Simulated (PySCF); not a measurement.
# F3Si(SH): NMR shifts in gas and solvents

Aim: compute the NMR shifts of F3Si(SH) (`F[Si](F)(F)S`), and see what a dielectric continuum does where one was used.

Computed with PySCF 2.14.0, with density-fitted response routines of our own, on a single molecule, in the gas phase or a continuum. Atoms count from 0, in the outputs and in this text.

**What was measured.**

From U. Herzog, Habilitationsschrift, TU Bergakademie Freiberg, 2002/2003, for a solution: ²⁹Si shift of Si1 against TMS -64.75 ppm.

How close the calculation comes is told below.

## 1. The starting structure

6 atoms, charge 0, multiplicity 1; geometry from: GFN2-xTB. The atoms were then displaced at random by about 0.01 Å, so the start is not that level's minimum.

Bonds of the start (Å): F0–Si1 1.57, Si1–F2 1.59, Si1–F3 1.55, Si1–S4 2.10, S4–H5 1.34.

## 2. Relaxing the molecule at PBE0-D3(BJ)/def2-TZVP

Job settings and geometry (Å):

```
{"job": {"xc": "PBE0", "basis": "def2-TZVP", "d3": "d3bj", "grid": 2, "shake": 0.01, "kind": "geom"}, "charge": 0, "multiplicity": 1}
F     -1.017480     0.561910     1.233540
Si    -0.455860    -0.018370    -0.114230
F     -0.502900     1.204910    -1.127860
F     -1.486850    -1.042760    -0.638810
S      1.432940    -0.920500     0.082510
H      2.054320     0.184800     0.520200
```

Launch:

```
OMP_NUM_THREADS=1 python probes_run.py task.json out
```

One launch serves the whole session: the jobs run in the order shown.

What it wrote:

```text
step   0  E = -987.67502274  max force = 0.025338
step   1  E = -987.67251347  max force = 0.030122
step   2  E = -987.67632370  max force = 0.011421
step   3  E = -987.67664298  max force = 0.002324
step   4  E = -987.67665831  max force = 0.000204
step   5  E = -987.67665885  max force = 0.000339
optimisation converged
```

Run time: 60 s. Hardware: 1 thread of Arm Neoverse V1, shared host; peak memory 0.66 GiB.

The steps of the relaxation: (the energy doesn't fall at every step)

```
step  energy from step 0 (eV)  largest force component (eV/Å)
   0                   0.0000                          1.3029
   1                   0.0683                          1.5489
   2                  -0.0354                          0.5873
   3                  -0.0441                          0.1195
   4                  -0.0445                          0.0105
   5                  -0.0445                          0.0174
```

Close pairs (by a distance rule), those that changed most:

```csv
bond,before (Å),after (Å),change (Å)
Si1–F3,1.545,1.571,+0.026
Si1–F2,1.589,1.574,-0.015
Si1–S4,2.102,2.089,-0.014
S4–H5,1.341,1.346,+0.004
F0–Si1,1.571,1.574,+0.003
```

The final coordinates are the input of the step that follows.

```
                         at the end point                value
  point group (found at 0.08 Å tolerance)                   Cs
rotational constants (GHz, main isotopes)  4.069, 2.390, 2.344
                        dipole moment (D)                 1.60
```

## 3. Nuclear shieldings: PBE0/pcSseg-2

Job settings and geometry (Å):

```
{"job": {"kind": "nmr", "xc": "PBE0", "basis": "pcSseg-2"}, "charge": 0, "multiplicity": 1}
F     -1.098384     1.235890     0.384482
Si    -0.301755     0.096731    -0.353209
F      0.702246     0.826954    -1.320689
F     -1.311895    -0.740011    -1.218599
S      0.645279    -1.217654     0.965358
H      1.390383    -0.231712     1.497718
```

Method: GIAO PBE0/pcSseg-2 NMR shielding, non-relativistic, gas phase.

What it wrote:

```text
coarse grid: 7128 points
cycle   1  E = -987.5646021210  dE =  5.628e-01  |g| = 8.685e-01  |ddm| = 2.101e+00
cycle   2  E = -987.4433757941  dE =  1.212e-01  |g| = 1.288e+00  |ddm| = 9.178e-01
cycle   3  E = -987.6786719878  dE = -2.353e-01  |g| = 4.649e-02  |ddm| = 5.343e-01
cycle   4  E = -987.6790597257  dE = -3.877e-04  |g| = 2.472e-02  |ddm| = 6.080e-02
cycle   5  E = -987.6791891951  dE = -1.295e-04  |g| = 3.290e-03  |ddm| = 2.299e-02
cycle   6  E = -987.6791907186  dE = -1.524e-06  |g| = 1.168e-03  |ddm| = 3.469e-03
final grid: 63856 points
cycle   7  E = -987.6834909651  dE = -5.306e-05  |g| = 4.118e-03  |ddm| = 1.542e-02
cycle   8  E = -987.6834907819  dE =  1.833e-07  |g| = 4.015e-03  |ddm| = 5.569e-03
cycle   9  E = -987.6834935205  dE = -2.739e-06  |g| = 8.151e-04  |ddm| = 2.957e-03
cycle  10  E = -987.6834936094  dE = -8.893e-08  |g| = 1.340e-04  |ddm| = 3.325e-04
cycle  11  E = -987.6834936122  dE = -2.849e-09  |g| = 5.098e-05  |ddm| = 1.295e-04
cycle  12  E = -987.6834936127  dE = -4.923e-10  |g| = 1.193e-05  |ddm| = 3.828e-05
converged SCF energy = -987.6834936127

GIAO shielding tensors (ppm)
atom      isotropic    diamagn.    paramagn.     s11        s22        s33       span
  0 F      303.171     467.182    -164.012    255.420    261.289    392.803    137.383
  1 Si     398.872     875.101    -476.229    362.508    393.888    440.219     77.711
  2 F      303.338     467.161    -163.823    255.641    261.376    392.996    137.355
  3 F      312.493     465.803    -153.310    268.665    269.054    399.760    131.094
  4 S      739.510    1056.890    -317.380    633.057    712.075    873.398    240.341
  5 H       30.648      30.142       0.507     23.094     27.142     41.710     18.616
```

Run time: 17 s. Hardware: 1 thread of Arm Neoverse V1, shared host; peak memory 0.76 GiB.

Shifts follow as δ = σ(reference) − σ, with reference shieldings (ppm) from runs at the same level and on the same kind of geometry: ¹H TMS 31.52, ²⁹Si TMS 342.2, ¹⁹F CFCl3 174.3, ³³S CS2 513. The references are single molecules in the gas phase, so shifts against H2O, NH3, PH3, H3PO4 or CFCl3 are not on the usual liquid scales and can be off by tens of ppm. Atoms listed in one row are averaged.

```csv
atoms,environment,σ (ppm),δ (ppm),measured
H5,hydrogen on a sulfur bonded to Si,30.65,0.87,–
"F0, F2, F3",fluorine bonded to Si,306.3,-132.0,–
Si1,"silicon bonded to 3 F, S",398.9,-56.7,-64.8
S4,"sulfur bonded to Si, H",740,-227,–
```

Sources of the measured values: solution; U. Herzog, Habilitationsschrift, TU Bergakademie Freiberg, 2002/2003, against TMS.

The run also stored atomic charges by several schemes (e):

```csv
atoms,Mulliken,IAO,Hirshfeld,ESP fit
"F0, F2, F3",-0.37,-0.52,-0.18,-0.22
Si1,1.24,1.74,0.56,0.71
S4,-0.20,-0.30,-0.08,-0.25
```

Mayer bond orders: F0–Si1 0.99, Si1–F2 0.99, Si1–F3 1.00, Si1–S4 1.17.

## 4. NMR shieldings: KT3/pcSseg-2

Settings changed since step 3:

```diff
@@ -1,2 +1,2 @@
-{"job": {"kind": "nmr", "xc": "PBE0", "basis": "pcSseg-2"}, "charge": 0, "multiplicity": 1}
+{"job": {"kind": "nmr", "xc": "KT3", "basis": "pcSseg-2", "pop": false}, "charge": 0, "multiplicity": 1}
 F     -1.098384     1.235890     0.384482
```

Level: GIAO KT3/pcSseg-2 NMR shielding, non-relativistic, gas phase.

What it wrote:

```text
coarse grid: 7128 points
cycle   1  E = -996.5916027906  dE =  6.627e-01  |g| = 1.169e+00  |ddm| = 2.125e+00
cycle   2  E = -996.0207402284  dE =  5.709e-01  |g| = 2.248e+00  |ddm| = 1.451e+00
cycle   3  E = -996.7922373995  dE = -7.715e-01  |g| = 1.312e-01  |ddm| = 1.019e+00
cycle   4  E = -996.7956588786  dE = -3.421e-03  |g| = 6.153e-02  |ddm| = 1.749e-01
cycle   5  E = -996.7965293810  dE = -8.705e-04  |g| = 1.497e-02  |ddm| = 6.425e-02
cycle   6  E = -996.7965776353  dE = -4.825e-05  |g| = 4.516e-03  |ddm| = 1.769e-02
cycle   7  E = -996.7965826082  dE = -4.973e-06  |g| = 1.345e-03  |ddm| = 5.523e-03
final grid: 63856 points
cycle   8  E = -996.8190066112  dE = -2.871e-04  |g| = 3.634e-02  |ddm| = 3.862e-02
cycle   9  E = -996.8186346504  dE =  3.720e-04  |g| = 6.030e-02  |ddm| = 3.750e-02
cycle  10  E = -996.8191778581  dE = -5.432e-04  |g| = 4.239e-03  |ddm| = 2.614e-02
cycle  11  E = -996.8191797857  dE = -1.928e-06  |g| = 6.620e-04  |ddm| = 2.262e-03
cycle  12  E = -996.8191798769  dE = -9.121e-08  |g| = 2.871e-04  |ddm| = 8.302e-04
cycle  13  E = -996.8191798937  dE = -1.678e-08  |g| = 9.036e-05  |ddm| = 2.186e-04
cycle  14  E = -996.8191798950  dE = -1.382e-09  |g| = 1.893e-05  |ddm| = 5.569e-05
cycle  15  E = -996.8191798951  dE = -5.730e-11  |g| = 6.770e-06  |ddm| = 1.716e-05
converged SCF energy = -996.8191798951

GIAO shielding tensors (ppm)
atom      isotropic    diamagn.    paramagn.     s11        s22        s33       span
  0 F      296.479     469.077    -172.598    247.075    252.148    390.213    143.138
  1 Si     415.711     877.873    -462.162    382.467    414.379    450.285     67.818
  2 F      296.622     469.055    -172.433    247.244    252.230    390.391    143.147
  3 F      306.888     467.631    -160.743    260.092    263.269    397.302    137.211
  4 S      738.869    1058.970    -320.101    641.557    708.018    867.033    225.476
  5 H       30.984      30.655       0.329     23.505     27.688     41.759     18.255
```

Wall time 20 s (1 thread of Arm Neoverse V1, shared host); peak memory 0.62 GiB.

In short: δ F0 -154.5, Si1 -56.4, S4 -204, H5 0.65 ppm (means over like atoms).

## 5. Nuclear shieldings: wB97X-D/pcSseg-2

Settings changed since step 4:

```diff
@@ -1,2 +1,2 @@
-{"job": {"kind": "nmr", "xc": "KT3", "basis": "pcSseg-2", "pop": false}, "charge": 0, "multiplicity": 1}
+{"job": {"kind": "nmr", "xc": "wB97X-D", "basis": "pcSseg-2", "pop": false}, "charge": 0, "multiplicity": 1}
 F     -1.098384     1.235890     0.384482
```

With the program's defaults for keys left out, this is: GIAO wB97X-D/pcSseg-2 NMR shielding, non-relativistic, gas phase.

What it wrote:

```text
coarse grid: 7128 points
cycle   1  E = -987.9974612163  dE =  5.228e-01  |g| = 9.069e-01  |ddm| = 2.043e+00
cycle   2  E = -987.9832728416  dE =  1.419e-02  |g| = 1.055e+00  |ddm| = 8.584e-01
cycle   3  E = -988.1311667997  dE = -1.479e-01  |g| = 4.451e-02  |ddm| = 4.036e-01
cycle   4  E = -988.1315977023  dE = -4.309e-04  |g| = 1.991e-02  |ddm| = 4.914e-02
cycle   5  E = -988.1316845556  dE = -8.685e-05  |g| = 4.062e-03  |ddm| = 1.997e-02
cycle   6  E = -988.1316880348  dE = -3.479e-06  |g| = 9.657e-04  |ddm| = 4.707e-03
final grid: 63856 points
cycle   7  E = -988.1382770780  dE = -1.042e-04  |g| = 1.174e-02  |ddm| = 1.885e-02
cycle   8  E = -988.1382752754  dE =  1.803e-06  |g| = 1.261e-02  |ddm| = 7.547e-03
cycle   9  E = -988.1382945853  dE = -1.931e-05  |g| = 7.568e-04  |ddm| = 3.988e-03
cycle  10  E = -988.1382946539  dE = -6.858e-08  |g| = 1.780e-04  |ddm| = 5.183e-04
cycle  11  E = -988.1382946617  dE = -7.849e-09  |g| = 3.968e-05  |ddm| = 1.995e-04
cycle  12  E = -988.1382946622  dE = -4.279e-10  |g| = 1.589e-05  |ddm| = 4.340e-05
converged SCF energy = -988.1382946622

GIAO shielding tensors (ppm)
atom      isotropic    diamagn.    paramagn.     s11        s22        s33       span
  0 F      307.873     466.894    -159.021    261.316    267.110    395.192    133.876
  1 Si     399.029     874.864    -475.835    362.585    394.271    440.232     77.647
  2 F      308.039     466.880    -158.841    261.542    267.184    395.390    133.848
  3 F      316.769     465.545    -148.776    273.838    274.480    401.987    128.149
  4 S      734.381    1057.170    -322.788    623.140    707.697    872.306    249.166
  5 H       30.792      30.191       0.601     23.245     27.315     41.817     18.571
```

Wall time 20 s (1 thread of Arm Neoverse V1, shared host); peak memory 0.83 GiB.

Key values: δ F0 -125.9, Si1 -57.6, S4 -224, H5 0.84 ppm (means over like atoms).

## 6. Nuclear shieldings: B97-2/pcSseg-2

Settings changed since step 5:

```diff
@@ -1,2 +1,2 @@
-{"job": {"kind": "nmr", "xc": "wB97X-D", "basis": "pcSseg-2", "pop": false}, "charge": 0, "multiplicity": 1}
+{"job": {"kind": "nmr", "xc": "B97-2", "basis": "pcSseg-2", "pop": false}, "charge": 0, "multiplicity": 1}
 F     -1.098384     1.235890     0.384482
```

With the program's defaults for keys left out, this is: GIAO B97-2/pcSseg-2 NMR shielding, non-relativistic, gas phase.

What it wrote:

```text
coarse grid: 7128 points
cycle   1  E = -988.0454425966  dE =  5.698e-01  |g| = 9.316e-01  |ddm| = 2.106e+00
cycle   2  E = -987.8894538700  dE =  1.560e-01  |g| = 1.416e+00  |ddm| = 9.812e-01
cycle   3  E = -988.1753703825  dE = -2.859e-01  |g| = 5.143e-02  |ddm| = 5.857e-01
cycle   4  E = -988.1758874089  dE = -5.170e-04  |g| = 2.756e-02  |ddm| = 7.037e-02
cycle   5  E = -988.1760493937  dE = -1.620e-04  |g| = 3.522e-03  |ddm| = 2.503e-02
cycle   6  E = -988.1760514924  dE = -2.099e-06  |g| = 1.403e-03  |ddm| = 3.917e-03
final grid: 63856 points
cycle   7  E = -988.1746280012  dE = -5.956e-05  |g| = 1.284e-02  |ddm| = 1.574e-02
cycle   8  E = -988.1746064308  dE =  2.157e-05  |g| = 1.750e-02  |ddm| = 1.048e-02
cycle   9  E = -988.1746484995  dE = -4.207e-05  |g| = 9.294e-04  |ddm| = 6.610e-03
cycle  10  E = -988.1746485735  dE = -7.400e-08  |g| = 1.094e-04  |ddm| = 3.446e-04
cycle  11  E = -988.1746485749  dE = -1.374e-09  |g| = 6.964e-05  |ddm| = 1.303e-04
cycle  12  E = -988.1746485758  dE = -9.309e-10  |g| = 1.018e-05  |ddm| = 4.682e-05
converged SCF energy = -988.1746485758

GIAO shielding tensors (ppm)
atom      isotropic    diamagn.    paramagn.     s11        s22        s33       span
  0 F      308.582     467.615    -159.032    262.176    267.339    396.232    134.056
  1 Si     408.172     875.295    -467.124    372.291    403.464    448.759     76.468
  2 F      308.743     467.591    -158.848    262.386    267.424    396.418    134.032
  3 F      317.617     466.250    -148.632    274.759    275.225    402.868    128.110
  4 S      738.141    1057.394    -319.253    630.919    709.376    874.129    243.210
  5 H       30.834      30.313       0.522     23.288     27.395     41.821     18.533
```

Run time: 18 s. Hardware: 1 thread of Arm Neoverse V1, shared host; peak memory 0.81 GiB.

In short: δ F0 -135.7, Si1 -59.7, S4 -221, H5 0.80 ppm (means over like atoms).

## 7. NMR shieldings: WP04/pcSseg-2 in chloroform

Settings changed since step 6:

```diff
@@ -1,2 +1,2 @@
-{"job": {"kind": "nmr", "xc": "B97-2", "basis": "pcSseg-2", "pop": false}, "charge": 0, "multiplicity": 1}
+{"job": {"kind": "nmr", "xc": "WP04", "basis": "pcSseg-2", "pop": false, "solvent": "chloroform"}, "charge": 0, "multiplicity": 1}
 F     -1.098384     1.235890     0.384482
```

Method: GIAO WP04/pcSseg-2 NMR shielding, non-relativistic, IEF-PCM chloroform.

What it wrote:

```text
coarse grid: 7128 points
cycle   1  E = -999.9862791087  dE =  6.404e-01  |g| = 1.421e+00  |ddm| = 2.130e+00
cycle   2  E = -999.5202066410  dE =  4.661e-01  |g| = 2.287e+00  |ddm| = 1.450e+00
cycle   3  E = -1000.2623868838  dE = -7.422e-01  |g| = 1.315e-01  |ddm| = 9.473e-01
cycle   4  E = -1000.2653369286  dE = -2.950e-03  |g| = 4.706e-02  |ddm| = 1.378e-01
cycle   5  E = -1000.2657650946  dE = -4.282e-04  |g| = 8.891e-03  |ddm| = 4.506e-02
cycle   6  E = -1000.2657781209  dE = -1.303e-05  |g| = 2.510e-03  |ddm| = 8.777e-03
cycle   7  E = -1000.2657793894  dE = -1.268e-06  |g| = 5.999e-04  |ddm| = 2.255e-03
final grid: 63856 points
cycle   8  E = -1000.2613543449  dE = -6.689e-05  |g| = 3.214e-03  |ddm| = 1.587e-02
cycle   9  E = -1000.2613539375  dE =  4.074e-07  |g| = 3.338e-03  |ddm| = 4.700e-03
cycle  10  E = -1000.2613558273  dE = -1.890e-06  |g| = 5.379e-04  |ddm| = 2.691e-03
cycle  11  E = -1000.2613558624  dE = -3.509e-08  |g| = 2.169e-04  |ddm| = 2.975e-04
cycle  12  E = -1000.2613558690  dE = -6.614e-09  |g| = 4.928e-05  |ddm| = 1.351e-04
cycle  13  E = -1000.2613558695  dE = -4.873e-10  |g| = 6.938e-06  |ddm| = 4.128e-05
converged SCF energy = -1000.2613558695

GIAO shielding tensors (ppm)
atom      isotropic    diamagn.    paramagn.     s11        s22        s33       span
  0 F      320.461     470.910    -150.449    274.905    277.995    408.483    133.578
  1 Si     403.805     876.790    -472.985    360.023    396.023    455.370     95.347
  2 F      320.608     470.877    -150.269    275.127    278.043    408.654    133.527
  3 F      328.730     469.575    -140.844    285.527    286.816    413.848    128.321
  4 S      696.411    1060.611    -364.200    578.080    664.358    846.795    268.715
  5 H       30.657      30.159       0.498     23.110     27.277     41.585     18.476
```

It took 23 s on 1 thread of Arm Neoverse V1, shared host; peak memory 0.83 GiB.

This run: δ F0 -144.3, Si1 -74.7, S4 -217, H5 1.21 ppm (means over like atoms).

## 8. NMR shieldings: wB97X-D/pcSseg-2 in chloroform

Job settings and geometry (Å):

```
{"job": {"kind": "nmr", "xc": "wB97X-D", "basis": "pcSseg-2", "pop": false, "solvent": "chloroform"}, "charge": 0, "multiplicity": 1}
F     -1.098384     1.235890     0.384482
Si    -0.301755     0.096731    -0.353209
F      0.702246     0.826954    -1.320689
F     -1.311895    -0.740011    -1.218599
S      0.645279    -1.217654     0.965358
H      1.390383    -0.231712     1.497718
```

Method: GIAO wB97X-D/pcSseg-2 NMR shielding, non-relativistic, IEF-PCM chloroform.

What it wrote:

```text
coarse grid: 7128 points
cycle   1  E = -988.0057993196  dE =  5.146e-01  |g| = 8.980e-01  |ddm| = 2.042e+00
cycle   2  E = -987.9946763735  dE =  1.112e-02  |g| = 1.033e+00  |ddm| = 8.197e-01
cycle   3  E = -988.1352472932  dE = -1.406e-01  |g| = 4.300e-02  |ddm| = 3.842e-01
cycle   4  E = -988.1356566349  dE = -4.093e-04  |g| = 1.822e-02  |ddm| = 4.663e-02
cycle   5  E = -988.1357274024  dE = -7.077e-05  |g| = 3.724e-03  |ddm| = 1.831e-02
cycle   6  E = -988.1357305466  dE = -3.144e-06  |g| = 8.320e-04  |ddm| = 4.613e-03
final grid: 63856 points
cycle   7  E = -988.1423048846  dE = -1.043e-04  |g| = 1.176e-02  |ddm| = 1.862e-02
cycle   8  E = -988.1423032996  dE =  1.585e-06  |g| = 1.258e-02  |ddm| = 7.448e-03
cycle   9  E = -988.1423224252  dE = -1.913e-05  |g| = 7.388e-04  |ddm| = 3.913e-03
cycle  10  E = -988.1423224902  dE = -6.495e-08  |g| = 1.730e-04  |ddm| = 5.103e-04
cycle  11  E = -988.1423224981  dE = -7.902e-09  |g| = 3.000e-05  |ddm| = 2.080e-04
cycle  12  E = -988.1423224984  dE = -3.224e-10  |g| = 1.514e-05  |ddm| = 4.665e-05
converged SCF energy = -988.1423224984

GIAO shielding tensors (ppm)
atom      isotropic    diamagn.    paramagn.     s11        s22        s33       span
  0 F      310.592     467.273    -156.681    264.609    270.138    397.030    132.421
  1 Si     398.696     874.830    -476.133    359.921    392.186    443.982     84.061
  2 F      310.755     467.256    -156.501    264.840    270.204    397.222    132.381
  3 F      318.523     465.980    -147.457    275.492    276.943    403.132    127.640
  4 S      741.510    1057.342    -315.832    634.515    712.958    877.057    242.542
  5 H       30.027      29.592       0.435     22.356     26.243     41.483     19.128
```

It took 23 s on 1 thread of Arm Neoverse V1, shared host; peak memory 0.85 GiB.

This run: δ F0 -126.1, Si1 -57.4, S4 -231, H5 1.59 ppm (means over like atoms).

## 9. Run by run: NMR shifts

Shifts (ppm), means over like atoms, with basis size and wall time:

| run | H5 | F0 | Si1 | S4 | functions | time |
| --- | --- | --- | --- | --- | --- | --- |
| PBE0/pcSseg-2 | 0.87 | -132.0 | -56.7 | -227 | 208 | 17 s |
| KT3/pcSseg-2 | 0.65 | -154.5 | -56.4 | -204 | 208 | 20 s |
| wB97X-D/pcSseg-2 | 0.84 | -125.9 | -57.6 | -224 | 208 | 20 s |
| B97-2/pcSseg-2 | 0.80 | -135.7 | -59.7 | -221 | 208 | 18 s |
| WP04/pcSseg-2 in chloroform | 1.21 | -144.3 | -74.7 | -217 | 208 | 23 s |
| wB97X-D/pcSseg-2 in chloroform | 1.59 | -126.1 | -57.4 | -231 | 208 | 23 s |
| measured | – | – | -64.8 | – | – | – |

Measured: solution; U. Herzog, Habilitationsschrift, TU Bergakademie Freiberg, 2002/2003.

## 10. Outcome

| quantity | value |
| --- | --- |
| point group | Cs |
| rotational constants (main isotopes) | 4.07, 2.39, 2.34 GHz |
| ¹H shifts against TMS (PBE0/pcSseg-2) | 0.87 ppm |
| ¹⁹F shifts against CFCl3 (PBE0/pcSseg-2, means over atoms taken as alike) | -132.0 ppm |
| ²⁹Si shifts against TMS (PBE0/pcSseg-2) | -56.7 ppm |
| ³³S shifts against CS2 (PBE0/pcSseg-2) | -227 ppm |
| measured, and computed on the same scale | Si1 δ -64.8, -56.7 ppm |
| range of the shift of S4 (wB97X-D/pcSseg-2 runs) | -231 to -224 ppm |

In words: Over 5 steps the energy fell by 0.045 eV; of the close pairs, Si1–F3 changed most, 1.545 to 1.571 Å. At PBE0/pcSseg-2: The widest tensor belongs to S4: span 240 ppm, with a paramagnetic part of -317 ppm. The one measured ²⁹Si shift is missed by +8.1 ppm (computed less measured, unscaled). Vibration, temperature and solvent are missing from the calculation, so part of the miss against the measured shifts is not the functional's. At one level, wB97X-D/pcSseg-2: Across the 2 runs the shift of S4 moves most, between -231 (wB97X-D/pcSseg-2 in chloroform) and -224 ppm (wB97X-D/pcSseg-2).
